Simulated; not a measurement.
# Sc2Si3Se: from a guess to a relaxed structure, part 3 of 3

Where does this trial cell of Sc2Si3Se go when cell and atoms are let free?

DFT PBE, scalar-relativistic, plane waves, PAW. Earlier steps stand in the parts before.

### 5 Final relaxation

The end of the coarse run is made exact in the group found at a tolerance of 0.06 Å and reduced to its primitive cell.

Input file input.yaml:

```yaml
crystal:
  lattice:
    - [2.3286387283, 1.3444401966, 6.6357668897]
    - [-2.3286387283, 1.3444401966, 6.6357668897]
    - [0.0, -2.6888803933, 6.6357668897]
  atoms:
    - { symbol: Sc, position: [0.5852145657, 0.5852145657, 0.5852145657] }
    - { symbol: Sc, position: [0.4147854343, 0.4147854343, 0.4147854343] }
    - { symbol: Si, position: [0.0, 0.5, 0.0] }
    - { symbol: Si, position: [0.5, 0.0, 0.0] }
    - { symbol: Si, position: [0.0, 0.0, 0.5] }
    - { symbol: Se, position: [0.0, 0.0, 0.0] }
basis:
  ecutwfc: 420
kpoints:
  mp_grid: { grid: [12, 12, 12] }
hamiltonian:
  xc: pbe
scf:
  occupations: { method: gaussian, width: 0.1 }
output:
  forces: true
  stress: true
  eigenvalues: true
relax:
  adjacent_minimum: "off"
  f_tol: 0.01
  max_steps: 80
  cell: { stress_tol: 0.05 }
```

Run with:

```console
dft run input.yaml --threads 1 --pin off --max-ram 2560MiB --backend cpu --events-out ev --progress --plain --runs-dir out
```

What it wrote:

```text
Warning: RAYON_NUM_THREADS=1 ignored (pool sized by the plan → 1); use --threads N
basis.fft_grid_basis auto: the FFT boxes are laid along the combinations [[1, 0, -1], [0, 1, -1], [0, 0, 1]] of the cell's own vectors, 4.657, 4.657 and 7.160 Å long. The dense box has 32×32×48 points. Along the cell's own vectors, as sized, it would have 48×48×48, 2.25 times as many. Of the 12 symmetry operations that the crystal satisfies within crystal.symmetry.tolerance (time reversal apart; of a slab, those that keep its plane) the dense box along the cell's own vectors carries 12, and the one as laid loses 8 of those. basis.fft_grid_basis: typed keeps the cell's own vectors: state it where this run's energies or levels are differenced outside the engine with another run's, or held beside a run that keeps those vectors.
Engine: dft, x86_64-unknown-linux-gnu
Pseudopotentials: kind: paw
Pseudopotential: Sc, paw, valence charge 11, recommended cutoff 420 eV (normal), Sc.paw
Pseudopotential: Si, paw, valence charge 4, recommended cutoff 420 eV (normal), Si.paw
Pseudopotential: Se, paw, valence charge 16, recommended cutoff 420 eV (normal), Se.paw
Functional definition: PBE
  parameter kappa = 0.804
  parameter beta = 0.06672455060314922
  exchange = pbe_x(kappa = kappa, mu = beta*pi^2/3)
  correlation = pbe_c(beta = beta)
Crystal: 6 atoms, lattice volume = 124.648 Å³
Basis set: ecut = 420 eV, 2465 PW (Γ), FFT grids on a1−a3, a2−a3, a3, exchange–correlation on 64×64×96 points (8 copies of the dense FFT grid, shifted against one another)
Bands: 31, of which v1, the nominal top of the filled ones, is band 25 counted from 1 (24 counted from 0)
Symmetry: 12 space group operations
Space group: R-3m (ITA 166), of the structure as read, at distance tolerance 5.0e-5 Å
k-points: 189 of 1728
Non-local potential: Sc, projectors of the file, l = 0: 3, l = 1: 2, l = 2: 3, l = 3: 1
Non-local potential: Si, projectors of the file, l = 0: 2, l = 1: 2, l = 2: 2
Non-local potential: Se, projectors of the file, l = 0: 2, l = 1: 2, l = 2: 3, l = 3: 1
PAW form: soft (Blöchl's): semilocal exchange-correlation on the pseudo side does not see the compensation charge
PAW one-centre angular grid: Sc, 590 points (default); XC on 64 Gauss nodes
PAW one-centre angular grid: Si, 110 points (default); XC on 64 Gauss nodes
PAW one-centre angular grid: Se, 590 points (default); XC on 64 Gauss nodes
Initial density: superposition of atomic densities (neutral atoms: chi_scale 0, normalization atom), corrected by the library's trained network
Initial wavefunctions: pseudopotential atomic-orbital guess
Functional: x = pbe(κ = 0.804, μ = 0.2195149727645171), c = pbe(β = 0.06672455060314922)
SCF iter   1: F=—  HF=-11649.886085 eV  |F-HF|=—  |Δ(HF+E_count)|=         —  Δρ=4.06e-3  dr2=2.42e-2  ethr=1.77e-3  ⟨swp⟩=5.6  Hψ=25674  notcnv=0
preconditioner: auto → Kerker (q_TF=auto, 2.343 Å⁻¹)  [metal: Δε(μ)=0.009 eV  Ē_g=6.155 eV  σ=0.100 eV  W_gap=0.05  n_scr=28 (ndim 8)  ℏωp=16.3 eV  f_vac=0.000  D(μ)=5.62/eV (n_scr^D=42)]
SCF iter   2: F=—  HF=-11649.883964 eV  |F-HF|=—  |Δ(HF+E_count)|=   2.12e-3  Δρ=2.43e-3  dr2=1.01e-2  ethr=4.85e-5  ⟨swp⟩=1.3  Hψ=7447  notcnv=0
SCF iter   3: F=—  HF=-11649.883410 eV  |F-HF|=—  |Δ(HF+E_count)|=   5.54e-4  Δρ=4.82e-4  dr2=7.98e-4  ethr=2.03e-5  ⟨swp⟩=2.6  Hψ=9551  notcnv=0
SCF iter   4: F=—  HF=-11649.883327 eV  |F-HF|=—  |Δ(HF+E_count)|=   8.23e-5  Δρ=2.60e-4  dr2=3.13e-4  ethr=1.60e-6  ⟨swp⟩=2.0  Hψ=9848  notcnv=0
SCF iter   5: F=—  HF=-11649.883298 eV  |F-HF|=—  |Δ(HF+E_count)|=   2.93e-5  Δρ=1.38e-4  dr2=9.83e-5  ethr=6.26e-7  ⟨swp⟩=2.0  Hψ=9417  notcnv=0
SCF iter   6: F=—  HF=-11649.883299 eV  |F-HF|=—  |Δ(HF+E_count)|=   1.25e-6  Δρ=4.84e-5  dr2=9.10e-6  ethr=1.97e-7  ⟨swp⟩=2.0  Hψ=8001  notcnv=0
SCF iter   7: F=—  HF=-11649.883299 eV  |F-HF|=—  |Δ(HF+E_count)|=   6.23e-7  Δρ=1.69e-5  dr2=9.01e-7  ethr=1.82e-8  ⟨swp⟩=2.1  Hψ=8899  notcnv=0
SCF iter   8: F=-11649.883298 eV  HF=-11649.883299 eV  |F-HF|=5.11e-8  |Δ(HF+E_count)|=   1.43e-7  Δρ=4.75e-6  dr2=7.18e-8  ethr=2.00e-10  ⟨swp⟩=6.0  Hψ=26341  notcnv=0
SCF 1 converged in 8 iterations: F = -11649.883298 eV  dr2 = 7.18e-8
relax step   1: F+E_penalty+E_count = -11649.88329848 eV  Δ(F+E_penalty+E_count) = +0.000e0 eV  max|allowed force component| = 1.081e-1 eV/Å  Δτ_max = 0.0000 Å  P = -0.265 GPa  Ω = 124.648 Å³  (8 SCF iters, dr2 threshold 1.00e-7 eV, accepted)
Crystal: 6 atoms, lattice volume = 124.395 Å³
Initial density: handed on by an earlier stage of this run
Initial wavefunctions: those handed on with the density
iter 1 solved again at ethr=1.39e-5 eV; its pass at ethr=3.10e-3 eV (dr2=6.96e-3 eV) is discarded
SCF iter   1: F=—  HF=-11649.888031 eV  |F-HF|=—  |Δ(HF+E_count)|=         —  Δρ=1.68e-3  dr2=7.02e-3  ethr=1.39e-5  ⟨swp⟩=2.2  Hψ=27937  notcnv=0
preconditioner: auto → Kerker (q_TF=auto, 2.344 Å⁻¹)  [metal: Δε(μ)=0.004 eV  Ē_g=6.149 eV  σ=0.100 eV  W_gap=0.02  n_scr=28 (ndim 8)  ℏωp=16.3 eV  f_vac=0.000  D(μ)=5.71/eV (n_scr^D=54)]
SCF iter   2: F=—  HF=-11649.886723 eV  |F-HF|=—  |Δ(HF+E_count)|=   1.31e-3  Δρ=9.64e-4  dr2=2.97e-3  ethr=1.39e-5  ⟨swp⟩=1.1  Hψ=5883  notcnv=0
SCF iter   3: F=—  HF=-11649.885895 eV  |F-HF|=—  |Δ(HF+E_count)|=   8.28e-4  Δρ=1.61e-4  dr2=1.75e-4  ethr=5.94e-6  ⟨swp⟩=2.0  Hψ=8674  notcnv=0
SCF iter   4: F=—  HF=-11649.885892 eV  |F-HF|=—  |Δ(HF+E_count)|=   3.20e-6  Δρ=7.34e-5  dr2=3.05e-5  ethr=3.50e-7  ⟨swp⟩=2.1  Hψ=6917  notcnv=0
SCF iter   5: F=—  HF=-11649.885885 eV  |F-HF|=—  |Δ(HF+E_count)|=   7.03e-6  Δρ=2.42e-5  dr2=2.08e-6  ethr=6.11e-8  ⟨swp⟩=2.0  Hψ=7239  notcnv=0
SCF iter   6: F=-11649.885884 eV  HF=-11649.885885 eV  |F-HF|=2.84e-7  |Δ(HF+E_count)|=   1.16e-7  Δρ=9.76e-6  dr2=2.59e-7  ethr=1.20e-9  ⟨swp⟩=6.3  Hψ=26182  notcnv=0
SCF 2 converged in 6 iterations: F = -11649.885884 eV  dr2 = 2.59e-7
relax step   2: F+E_penalty+E_count = -11649.88588438 eV  Δ(F+E_penalty+E_count) = -2.586e-3 eV  max|allowed force component| = 7.649e-2 eV/Å  Δτ_max = 0.0283 Å  P = -0.311 GPa  Ω = 124.395 Å³  energy of the carried Pulay correction = +3.581e-5 eV  (6 SCF iters, dr2 threshold 6.00e-7 eV, accepted)
Crystal: 6 atoms, lattice volume = 124.220 Å³
iter 1 solved again at ethr=2.67e-6 eV; its pass at ethr=3.10e-3 eV (dr2=1.34e-3 eV) is discarded
SCF iter   1: F=—  HF=-11649.887328 eV  |F-HF|=—  |Δ(HF+E_count)|=         —  Δρ=5.91e-4  dr2=1.35e-3  ethr=2.67e-6  ⟨swp⟩=2.0  Hψ=25881  notcnv=0
preconditioner: auto → Kerker (q_TF=auto, 2.344 Å⁻¹)  [metal: Δε(μ)=0.003 eV  Ē_g=6.151 eV  σ=0.100 eV  W_gap=0.02  n_scr=28 (ndim 8)  ℏωp=16.3 eV  f_vac=0.000  D(μ)=5.71/eV (n_scr^D=54)]
SCF iter   2: F=—  HF=-11649.887127 eV  |F-HF|=—  |Δ(HF+E_count)|=   2.01e-4  Δρ=3.56e-4  dr2=6.41e-4  ethr=2.67e-6  ⟨swp⟩=1.2  Hψ=5891  notcnv=0
SCF iter   3: F=—  HF=-11649.886964 eV  |F-HF|=—  |Δ(HF+E_count)|=   1.62e-4  Δρ=7.48e-5  dr2=3.43e-5  ethr=1.28e-6  ⟨swp⟩=2.0  Hψ=7964  notcnv=0
SCF iter   4: F=—  HF=-11649.886983 eV  |F-HF|=—  |Δ(HF+E_count)|=   1.88e-5  Δρ=3.81e-5  dr2=7.31e-6  ethr=6.86e-8  ⟨swp⟩=2.0  Hψ=10251  notcnv=0
SCF iter   5: F=—  HF=-11649.886981 eV  |F-HF|=—  |Δ(HF+E_count)|=   1.48e-6  Δρ=1.89e-5  dr2=1.22e-6  ethr=1.46e-8  ⟨swp⟩=2.0  Hψ=10241  notcnv=0
SCF iter   6: F=-11649.886981 eV  HF=-11649.886981 eV  |F-HF|=3.13e-8  |Δ(HF+E_count)|=   5.40e-7  Δρ=8.87e-6  dr2=1.54e-7  ethr=7.31e-10  ⟨swp⟩=5.6  Hψ=25213  notcnv=0
SCF 3 converged in 6 iterations: F = -11649.886981 eV  dr2 = 1.54e-7
relax step   3: F+E_penalty+E_count = -11649.88698091 eV  Δ(F+E_penalty+E_count) = -1.097e-3 eV  max|allowed force component| = 7.243e-3 eV/Å  Δτ_max = 0.0101 Å  P = -0.085 GPa  Ω = 124.220 Å³  energy of the carried Pulay correction = +6.069e-5 eV  (6 SCF iters, dr2 threshold 3.66e-7 eV, accepted)
Crystal: 6 atoms, lattice volume = 124.121 Å³
Basis set: ecut = 420 eV, 2453 PW (Γ), FFT grids on a1−a3, a2−a3, a3, exchange–correlation on 64×64×96 points (8 copies of the dense FFT grid, shifted against one another)
iter 1 solved again at ethr=9.62e-8 eV; its pass at ethr=3.10e-3 eV (dr2=4.81e-5 eV) is discarded
SCF iter   1: F=—  HF=-11649.887021 eV  |F-HF|=—  |Δ(HF+E_count)|=         —  Δρ=8.74e-5  dr2=5.00e-5  ethr=9.62e-8  ⟨swp⟩=2.2  Hψ=30177  notcnv=0
preconditioner: auto → Kerker (q_TF=auto, 2.345 Å⁻¹)  [metal: Δε(μ)=0.002 eV  Ē_g=6.154 eV  σ=0.100 eV  W_gap=0.01  n_scr=28 (ndim 8)  ℏωp=16.3 eV  f_vac=0.000  D(μ)=5.70/eV (n_scr^D=54)]
SCF iter   2: F=—  HF=-11649.887042 eV  |F-HF|=—  |Δ(HF+E_count)|=   2.13e-5  Δρ=5.29e-5  dr2=2.31e-5  ethr=9.62e-8  ⟨swp⟩=1.2  Hψ=5895  notcnv=0
SCF iter   3: F=—  HF=-11649.887034 eV  |F-HF|=—  |Δ(HF+E_count)|=   8.70e-6  Δρ=1.68e-5  dr2=2.40e-6  ethr=4.61e-8  ⟨swp⟩=2.1  Hψ=7166  notcnv=0
SCF iter   4: F=—  HF=-11649.887033 eV  |F-HF|=—  |Δ(HF+E_count)|=   5.90e-7  Δρ=1.14e-5  dr2=4.73e-7  ethr=4.80e-9  ⟨swp⟩=2.0  Hψ=10248  notcnv=0
SCF iter   5: F=—  HF=-11649.887033 eV  |F-HF|=—  |Δ(HF+E_count)|=   1.34e-7  Δρ=4.49e-6  dr2=5.25e-8  ethr=9.46e-10  ⟨swp⟩=2.0  Hψ=10256  notcnv=0
SCF iter   6: F=-11649.887033 eV  HF=-11649.887033 eV  |F-HF|=2.55e-10  |Δ(HF+E_count)|=   6.00e-9  Δρ=1.67e-6  dr2=6.56e-9  ethr=5.66e-11  ⟨swp⟩=4.0  Hψ=18458  notcnv=0
SCF 4 converged in 6 iterations: F = -11649.887033 eV  dr2 = 6.56e-9
relax step   4: F+E_penalty+E_count = -11649.88703304 eV  Δ(F+E_penalty+E_count) = -5.213e-5 eV  max|allowed force component| = 7.142e-4 eV/Å  Δτ_max = 0.0008 Å  P = -0.006 GPa  Ω = 124.121 Å³  energy of the carried Pulay correction = +7.471e-5 eV  (6 SCF iters, dr2 threshold 2.83e-8 eV, accepted)
Initial wavefunctions: pseudopotential atomic-orbital guess (no wavefunctions were taken with the density)
iter 1 solved again at ethr=1.61e-7 eV; its pass at ethr=3.10e-3 eV (dr2=8.03e-5 eV) is discarded
SCF iter   1: F=—  HF=-11649.886910 eV  |F-HF|=—  |Δ(HF+E_count)|=         —  Δρ=4.46e-5  dr2=6.38e-8  ethr=1.61e-7  ⟨swp⟩=3.6  Hψ=40790  notcnv=0
SCF iter   2: F=—  HF=-11649.886955 eV  |F-HF|=—  |Δ(HF+E_count)|=   4.48e-5  Δρ=2.26e-5  dr2=1.80e-8  ethr=1.28e-10  ⟨swp⟩=2.9  Hψ=11201  notcnv=0
SCF iter   3: F=—  HF=-11649.886964 eV  |F-HF|=—  |Δ(HF+E_count)|=   8.56e-6  Δρ=1.19e-6  dr2=1.22e-9  ethr=3.60e-11  ⟨swp⟩=2.0  Hψ=9208  notcnv=0
SCF iter   4: F=—  HF=-11649.886964 eV  |F-HF|=—  |Δ(HF+E_count)|=   1.44e-8  Δρ=5.62e-7  dr2=5.76e-10  ethr=2.43e-12  ⟨swp⟩=2.0  Hψ=9922  notcnv=0
SCF iter   5: F=—  HF=-11649.886964 eV  |F-HF|=—  |Δ(HF+E_count)|=   2.52e-9  Δρ=2.17e-7  dr2=1.87e-10  ethr=1.15e-12  ⟨swp⟩=2.8  Hψ=10382  notcnv=0
SCF iter   6: F=-11649.886964 eV  HF=-11649.886964 eV  |F-HF|=1.82e-11  |Δ(HF+E_count)|=  1.38e-10  Δρ=7.89e-8  dr2=2.47e-11  ethr=1.00e-12  ⟨swp⟩=3.3  Hψ=22712  notcnv=0
SCF 5 converged in 6 iterations: F = -11649.886964 eV  dr2 = 2.47e-11
relax step   5: F+E_penalty+E_count = -11649.88696362 eV  Δ(F+E_penalty+E_count) = +6.942e-5 eV  max|allowed force component| = 7.313e-4 eV/Å  Δτ_max = 0.0000 Å  P = -0.007 GPa  Ω = 124.121 Å³  stress off target by 7.95e-3 GPa  SCF on the basis re-selected at this cell (its energy is not comparable with the rows above)  (6 SCF iters)
basis re-selected at this cell: Δ(F+E_penalty+E_count) = +6.942e-5 eV, ΔP = -0.000 GPa vs the last step (what re-selecting the basis moved, of the pressure what is left beyond the Pulay correction that the steps carried, after the strain that the cell walked since its last selection, with what the two solves' SCF thresholds leave and, on support functions, any second-order correction that the steps lacked; it is no measure of the basis error at this ecutwfc). This SCF's stress stands 7.95e-3 GPa from its target on what of the cell is left free (relax.cell.stress_tol is 5.00e-2 GPa) and its largest allowed force component is 7.31e-4 eV/Å (relax.f_tol is 1.00e-2 eV/Å): within both
SCF converged after 6 iterations
Free energy (F): -11649.886964 eV
Harris-Foulkes:  -11649.886964 eV  (|F-HF|=1.82e-11)
Internal energy: -11649.858483 eV  (E = F + TS)
E sigma→0 (E₀):  -11649.872723 eV
Entropy (-TS):   -0.028481 eV (-4.747 meV/atom)
Fermi energy:    9.163418 eV
--- Per-component energies (eV) ---
  E_band       = -694.101152
  E_kinetic    = 767.513298
  E_local      = -4610.838533  (includes V_loc(G=0)·N_el)
  E_nonlocal   = -351.326254
  E_hartree    = 2011.667378
  E_xc         = -481.880296
  E_vxc        = -501.327542  (∫ρ·V_xc dr)
  E_paw        = -5360.992631  (= ΣΔE_a)
  E_vpaw       = -21.456371  (= ΣTr[D̂ρ^β])
  E_aug_tail   = -0.000548  (compensation charges beyond the density's cutoff)
  E_ewald      = -3624.000897
  E_smearing   = -0.028481  (= −TS)
  E_closure    = 0.000000  (closes the sum)
  Σ components = -11649.886964   (vs F -11649.886964, Δ=0.00e0)
--- Forces (eV/Å), atoms counted from 1 ---
  atom   1  Sc    -0.00000000    -0.00000000     0.00073131
  atom   2  Sc     0.00000000     0.00000000    -0.00073131
  atom   3  Si     0.00000000    -0.00000000     0.00000000
  atom   4  Si     0.00000000     0.00000000     0.00000000
  atom   5  Si     0.00000000     0.00000000     0.00000000
  atom   6  Se    -0.00000000     0.00000000     0.00000000
  max |Σ_I F_I| component: 1.58e-29 eV/Å
--- Stress (GPa, compression-positive) ---
       -0.007946       0.000000      -0.000000
        0.000000      -0.007946      -0.000000
       -0.000000      -0.000000      -0.004585
  P = ⅓ Tr σ = -0.0068 GPa (-0.068 kbar)
--- Band table (eV; the first three rows and the last of 189) ---
  k-point 0: bands = ["-41.1895", "-41.1829", "-38.7731", "-38.7731", "-38.7451", "-38.7451", "-38.7353", "-19.9292", "-19.8428", "-19.7805", "-19.7805", "-19.7738", "-19.7738", "-4.2013", "-3.1059", "2.8591", "3.3819", "4.8893", "4.8893", "5.0550", "5.0550", "6.1425", "6.1425", "8.3021", "8.3666", "9.4361", "9.7814", "9.7814", "9.8960", "9.8960", "11.1629"]
  k-point 1: bands = ["-41.1895", "-41.1829", "-38.7731", "-38.7731", "-38.7451", "-38.7451", "-38.7353", "-19.9288", "-19.8430", "-19.7814", "-19.7806", "-19.7741", "-19.7740", "-4.1701", "-3.0759", "2.5159", "3.4217", "4.4114", "4.5715", "5.6210", "5.6909", "6.0192", "6.1338", "8.2770", "8.4733", "9.4314", "9.5759", "9.6414", "10.1208", "10.1476", "11.0879"]
  k-point 2: bands = ["-41.1893", "-41.1829", "-38.7731", "-38.7731", "-38.7451", "-38.7451", "-38.7353", "-19.9276", "-19.8436", "-19.7837", "-19.7809", "-19.7749", "-19.7745", "-4.0860", "-2.9795", "1.7651", "3.5929", "3.9539", "4.3156", "5.7212", "6.1085", "6.3387", "6.6301", "8.1238", "8.7377", "8.9542", "9.4051", "10.1276", "10.3752", "10.4336", "11.0240"]
  k-point 188: bands = ["-41.1886", "-41.1839", "-38.7731", "-38.7731", "-38.7451", "-38.7451", "-38.7353", "-19.9170", "-19.8552", "-19.7830", "-19.7830", "-19.7713", "-19.7713", "-3.9248", "-3.5013", "2.9352", "4.5199", "4.6947", "4.6947", "5.0532", "5.0532", "5.7840", "6.7466", "6.7466", "8.6475", "8.7703", "8.7703", "9.9311", "10.4895", "10.4895", "10.8396"]
--- Relaxed structure (4 steps of the walk, 4 accepted, 1 SCFs on fresh bases) ---
  F+E_penalty+E_count = -11649.88696362 eV   max|allowed force component| = 7.313e-4 eV/Å   (the final SCF, on the basis selected at the relaxed cell)
  cell:  # Å, volume = 124.1208 Å³
    - [2.3212908672367285, 1.3401979070498438, 6.649591251448379]
    - [-2.3212908672367285, 1.3401979070498438, 6.649591251448379]
    - [-3.6327408734689552e-34, -2.680395814149792, 6.649591251438281]
  atoms:
    - { symbol: Sc, position: [0.5860902235447909, 0.5860902235447909, 0.5860902235447908] }
    - { symbol: Sc, position: [0.4139097764552091, 0.4139097764552091, 0.41390977645520904] }
    - { symbol: Si, position: [2.7755575615628914e-17, 0.5, 0.0] }
    - { symbol: Si, position: [0.5, 2.7755575615628914e-17, 0.0] }
    - { symbol: Si, position: [0.0, 0.0, 0.49999999999999994] }
    - { symbol: Se, position: [-2.813897935068968e-20, -2.81389793506897e-20, -2.81389793499464e-20] }
```

It took 9.8 min on 1 thread of AMD EPYC, shared host; peak memory 0.87 GiB.

Relaxation path:

```
step  energy from step 1 (eV/cell)  largest force component (eV/Å)  pressure (GPa)  volume (Å³)
   1                        0.0000                          0.1081           -0.27       124.65
   2                       -0.0026                          0.0765           -0.31       124.40
   3                       -0.0037                          0.0072           -0.09       124.22
   4                       -0.0037                          0.0007           -0.01       124.12
   5                       -0.0037                          0.0007           -0.01       124.12
```

Step 1 is the start. Step 5 repeats the geometry before it on a plane-wave basis chosen anew for that cell, so its energy need not be comparable with the rows above.

Lengths and angles in the start's conventional setting:

|  | before | after | change |
| --- | --- | --- | --- |
| a (Å) | 4.657 | 4.643 | -0.3 % |
| b (Å) | 4.657 | 4.643 | -0.3 % |
| c (Å) | 19.907 | 19.949 | +0.2 % |
| volume (Å³/atom) | 20.77 | 20.69 | -0.4 % |
| shortest distance (Å) | 2.329 | 2.321 | -0.3 % |
| space group (0.01 Å) | R-3m | R-3m | same |

The run keeps the 12 symmetry operations of the start, so it could not have lowered the symmetry.

### 6 What came out

The summary covers parts 1 to 3. Changes of volume or cell count from the first structure of part 1.

```
                              quantity                                                                        value
symmetry at the end (tolerance 0.05 Å)                                                   space group R-3m (No. 166)
                     conventional cell  a = 4.643 Å, b = 4.643 Å, c = 19.949 Å, α = 90.00°, β = 90.00°, γ = 120.00°
                                volume                                                                20.69 Å³/atom
              energy over the elements                                                                -0.29 eV/atom
                       gap on the mesh                                                                 none (metal)
```

The space group R-3m (No. 166) is kept, and the volume per atom grows by 3.2 % from the first guess. A negative formation energy is needed for stability but isn't enough; other structures and compounds were not set against it here. No finished test with a distortion of lower symmetry is shown, so the end may be a saddle point. Other magnetic orders were not searched.
